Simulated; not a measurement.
# C₆H₁₁NSi: a spread of methods and bases, part 2 of 2

Gaussian basis; the settings change from run to run. The steps go on from the part before.

**9. CAM-B3LYP/def2-TZVPD**

Set apart from the defaults: D3(BJ) dispersion.

in.yaml reads:

```yaml
crystal:
  periodic: [false, false, false]
  atoms:
    - {symbol: C, position_ang: [-1.947466, -0.103173, -1.922722]}
    - {symbol: C, position_ang: [-1.643760, 0.422138, -0.738540]}
    - {symbol: Si, position_ang: [-0.046738, 0.087060, 0.162561]}
    - {symbol: N, position_ang: [-0.444171, -0.791758, 1.584173]}
    - {symbol: C, position_ang: [0.772246, 1.681181, 0.673790]}
    - {symbol: C, position_ang: [0.712302, 2.173945, 1.908292]}
    - {symbol: C, position_ang: [1.117413, -0.807092, -0.992459]}
    - {symbol: C, position_ang: [1.469194, -2.079834, -0.831644]}
    - {symbol: H, position_ang: [-2.885384, 0.108186, -2.430000]}
    - {symbol: H, position_ang: [-1.264441, -0.773710, -2.437616]}
    - {symbol: H, position_ang: [-2.366853, 1.090861, -0.271974]}
    - {symbol: H, position_ang: [-1.204297, -1.450629, 1.575636]}
    - {symbol: H, position_ang: [0.257952, -1.040567, 2.261455]}
    - {symbol: H, position_ang: [1.330697, 2.244364, -0.073867]}
    - {symbol: H, position_ang: [0.166497, 1.658546, 2.693868]}
    - {symbol: H, position_ang: [1.196905, 3.106071, 2.187225]}
    - {symbol: H, position_ang: [1.544081, -0.266434, -1.838203]}
    - {symbol: H, position_ang: [2.154517, -2.588624, -1.504663]}
    - {symbol: H, position_ang: [1.081306, -2.670562, -0.005333]}
basis:
  gaussian: {orbitals: def2-TZVPD}
hamiltonian: {xc: {name: CAM-B3LYP}, dispersion: d3bj}
output: {forces: true}
```

On the command line:

```sh
$ dft run in.yaml --threads 4 --pin off --events-out ev --progress --plain --max-ram 66560MiB --backend cuda --devices 0, --max-vram 37GiB
```

Log, cut to the lines that bear on the results:

```text
Functional definition: CAM-B3LYP
  name "CAM-B3LYP"
  cite "Yanai, Tew & Handy, Chem. Phys. Lett. 393, 51 (2004) doi:10.1016/j.cplett.2004.06.011"
  cite "Iikura, Tsuneda, Yanai & Hirao, J. Chem. Phys. 115, 3540 (2001) doi:10.1063/1.1383587"
  cite "Becke, Phys. Rev. A 38, 3098 (1988) doi:10.1103/PhysRevA.38.3098"
  cite "Lee, Yang & Parr, Phys. Rev. B 37, 785 (1988) doi:10.1103/PhysRevB.37.785"
  cite "Vosko, Wilk & Nusair, Can. J. Phys. 58, 1200 (1980) doi:10.1139/p80-159"
[...]
  # Exact exchange under (alpha + beta erf(omega r))/r, Becke's under what is left of 1/r.
[...]
2068 factors; their error is unknown
915 factors; integrals over basis functions are off by at most 5.4e-6 eV
[...]
mean field -15767.47196280 eV, -579.4439070567 hartree, gradient 4.2e-5 eV, S^2 0.000000; 0 other end points of the search recorded, 0 dependent functions left out
[...]
Atom 9 at    -1.264441    -0.773710    -2.437616 Å, force    -0.061986     0.053894     0.036619 eV/Å
Atom 10 at    -2.366853     1.090861    -0.271974 Å, force     0.041482    -0.055599    -0.046105 eV/Å
Atom 11 at    -1.204297    -1.450629     1.575636 Å, force    -0.013938    -0.009327     0.022509 eV/Å
Atom 12 at     0.257952    -1.040567     2.261455 Å, force    -0.012872    -0.001118     0.026966 eV/Å
Atom 13 at     1.330697     2.244364    -0.073867 Å, force    -0.036629    -0.029947     0.062973 eV/Å
Atom 14 at     0.166497     1.658546     2.693868 Å, force     0.047195     0.045392    -0.057973 eV/Å
Atom 15 at     1.196905     3.106071     2.187225 Å, force    -0.037133    -0.070905    -0.026426 eV/Å
Atom 16 at     1.544081    -0.266434    -1.838203 Å, force    -0.032983    -0.049160     0.062401 eV/Å
Atom 17 at     2.154517    -2.588624    -1.504663 Å, force    -0.052978     0.044735     0.049503 eV/Å
Atom 18 at     1.081306    -2.670562    -0.005333 Å, force     0.035998     0.040876    -0.072208 eV/Å
Dipole moment:     0.007578    -0.159744     0.036567 e Å
```

It took 5.5 s on 1 × H100 (card shared with other runs) with 4 threads of AMD EPYC 7R13, shared host; peak host memory 1 GiB.

Largest force 0.206 eV/Å, dipole 0.79 D.

**10. wB97X-V/6-31G**

This run has atoms shaken by 0.15 Å, high accuracy.

in.yaml reads:

```yaml
crystal:
  periodic: [false, false, false]
  atoms:
    - {symbol: C, position_ang: [-1.998399, -0.128327, -1.880081]}
    - {symbol: C, position_ang: [-1.702051, 0.498913, -0.878375]}
    - {symbol: Si, position_ang: [-0.276351, 0.040562, 0.407151]}
    - {symbol: N, position_ang: [-0.541190, -0.623821, 1.667011]}
    - {symbol: C, position_ang: [0.660250, 1.760916, 0.866262]}
    - {symbol: C, position_ang: [0.839118, 2.058886, 1.859418]}
    - {symbol: C, position_ang: [1.148138, -0.938736, -0.953211]}
    - {symbol: C, position_ang: [1.703762, -1.808147, -0.786232]}
    - {symbol: H, position_ang: [-2.762269, 0.230101, -2.598666]}
    - {symbol: H, position_ang: [-1.170284, -0.678058, -2.466659]}
    - {symbol: H, position_ang: [-2.206938, 1.155930, -0.291113]}
    - {symbol: H, position_ang: [-1.327367, -1.469308, 1.574399]}
    - {symbol: H, position_ang: [0.285731, -1.202211, 2.328713]}
    - {symbol: H, position_ang: [1.348368, 2.058305, -0.288720]}
    - {symbol: H, position_ang: [0.165173, 1.662268, 2.456636]}
    - {symbol: H, position_ang: [1.198786, 3.239438, 2.032685]}
    - {symbol: H, position_ang: [1.589048, -0.502400, -2.012676]}
    - {symbol: H, position_ang: [2.267724, -2.462179, -1.539742]}
    - {symbol: H, position_ang: [0.733688, -2.707834, 0.281398]}
basis:
  gaussian: {orbitals: 6-31G}
hamiltonian: {xc: {name: wB97X-V}}
accuracy: high
output: {forces: true}
```

On the command line:

```sh
$ dft run in.yaml --threads 4 --pin off --events-out ev --progress --plain --max-ram 66560MiB --backend cpu
```

Log, cut to the lines that bear on the results:

```text
Functional definition: wB97X-V
  name "wB97X-V"
  cite "Mardirossian & Head-Gordon, Phys. Chem. Chem. Phys. 16, 9904 (2014) doi:10.1039/C3CP54374A"
  cite "Becke, J. Chem. Phys. 107, 8554 (1997) doi:10.1063/1.475007"
  cite "Vydrov & Van Voorhis, J. Chem. Phys. 133, 244103 (2010) doi:10.1063/1.3521275"
[...]
      + integral(e_c_pw_opposite_spin*poly(b97_u_opposite, cos0, cos1)) + vv10(b, c)
2689 factors; integrals over basis functions are off by at most 6.8e-9 eV
597 factors; integrals over basis functions are off by at most 1.7e-9 eV
[...]
mean field -15740.85579284 eV, -578.4657808515 hartree, gradient 5.6e-8 eV, S^2 0.000000; 0 other end points of the search recorded, 0 dependent functions left out
[...]
reference -15740.85579265 eV, -578.4657808446 hartree; 34, 34 occupied and 64, 64 virtual orbitals, 2689 factors
Total energy: -15740.85579265 eV, -578.4657808446 hartree
[...]
Atom 9 at    -1.170284    -0.678058    -2.466659 Å, force    -1.515807    -0.166906     1.290289 eV/Å
Atom 10 at    -2.206938     1.155930    -0.291113 Å, force    -2.680643     2.550423     0.714073 eV/Å
Atom 11 at    -1.327367    -1.469308     1.574399 Å, force     2.241107     2.903003     0.939429 eV/Å
Atom 12 at     0.285731    -1.202211     2.328713 Å, force    -3.141086     2.859559    -2.419162 eV/Å
Atom 13 at     1.348368     2.058305    -0.288720 Å, force    -2.245340    -0.093857     3.548139 eV/Å
Atom 14 at     0.165173     1.662268     2.456636 Å, force    -2.341252    -1.573233     5.170696 eV/Å
Atom 15 at     1.198786     3.239438     2.032685 Å, force    -0.050122    -3.350352     0.658012 eV/Å
Atom 16 at     1.589048    -0.502400    -2.012676 Å, force    -1.712554     0.601355     2.319499 eV/Å
Atom 17 at     2.267724    -2.462179    -1.539742 Å, force    -0.251371     0.480628     2.167938 eV/Å
Atom 18 at     0.733688    -2.707834     0.281398 Å, force     2.759241     0.940780    -1.409338 eV/Å
Dipole moment:    -0.311410    -0.121881     0.040245 e Å
```

Run time: 30 s. Hardware: 4 threads of AMD EPYC 7R13, shared host.

Largest force 45.829 eV/Å, dipole 1.62 D.

**11. The runs in one table**

| level | charge | multiplicity | geometry | functions | energy (eV) | time |
| --- | --- | --- | --- | --- | --- | --- |
| BHLYP/cc-pVDZ | 0 | 3 | scaled | 171 | -15741.795 | 55 s |
| BHLYP/ANO-RCC-VTZP | 0 | 3 | relaxed | 398 | -15783.610 | 8.5 s |
| B2GP-PLYP/cc-pVDZ | 0 | 1 | relaxed | 171 | -15752.804 | 13 s |
| wB97X-V/pcseg-2 | 0 | 1 | relaxed | 398 | -15768.231 | 6 s |
| HSE06/6-31++G** | 0 | 1 | relaxed | 222 | -15755.321 | 4.4 s |
| r2SCAN50/aug-pcseg-2 | 0 | 1 | shaken | 625 | -15758.007 | 8.5 s |
| r2SCANh/def2-TZVPP | 0 | 1 | shaken | 413 | -15765.524 | 5.5 s |
| CAM-B3LYP/def2-TZVPD | 0 | 1 | relaxed | 401 | -15767.911 | 5.5 s |
| wB97X-V/6-31G | 0 | 1 | shaken | 98 | -15740.856 | 30 s |

**12. Results**

This closing draws on all 2 parts.

| quantity | value |
| --- | --- |
| runs | 9 |
| quickest | HSE06/6-31++G**, 4.4 s |
| slowest | BHLYP/cc-pVDZ, 55 s |
| spread of total energies, same state and geometry | 15.4 eV |
| dipole, same state and geometry | 0.79 to 0.84 D |

In words: BHLYP/cc-pVDZ took 12 times as long as HSE06/6-31++G**. The jobs differ in tasks and options as well as level. Total energies at one charge and spin differ by 15 eV between levels, so only differences within one level mean anything. At the PBE0-D4/def2-TZVP geometry and in the same state, runs without warnings or point charges leave forces up to 0.21 eV/Å (CAM-B3LYP/def2-TZVPD), against 45.8 eV/Å where the atoms were moved.
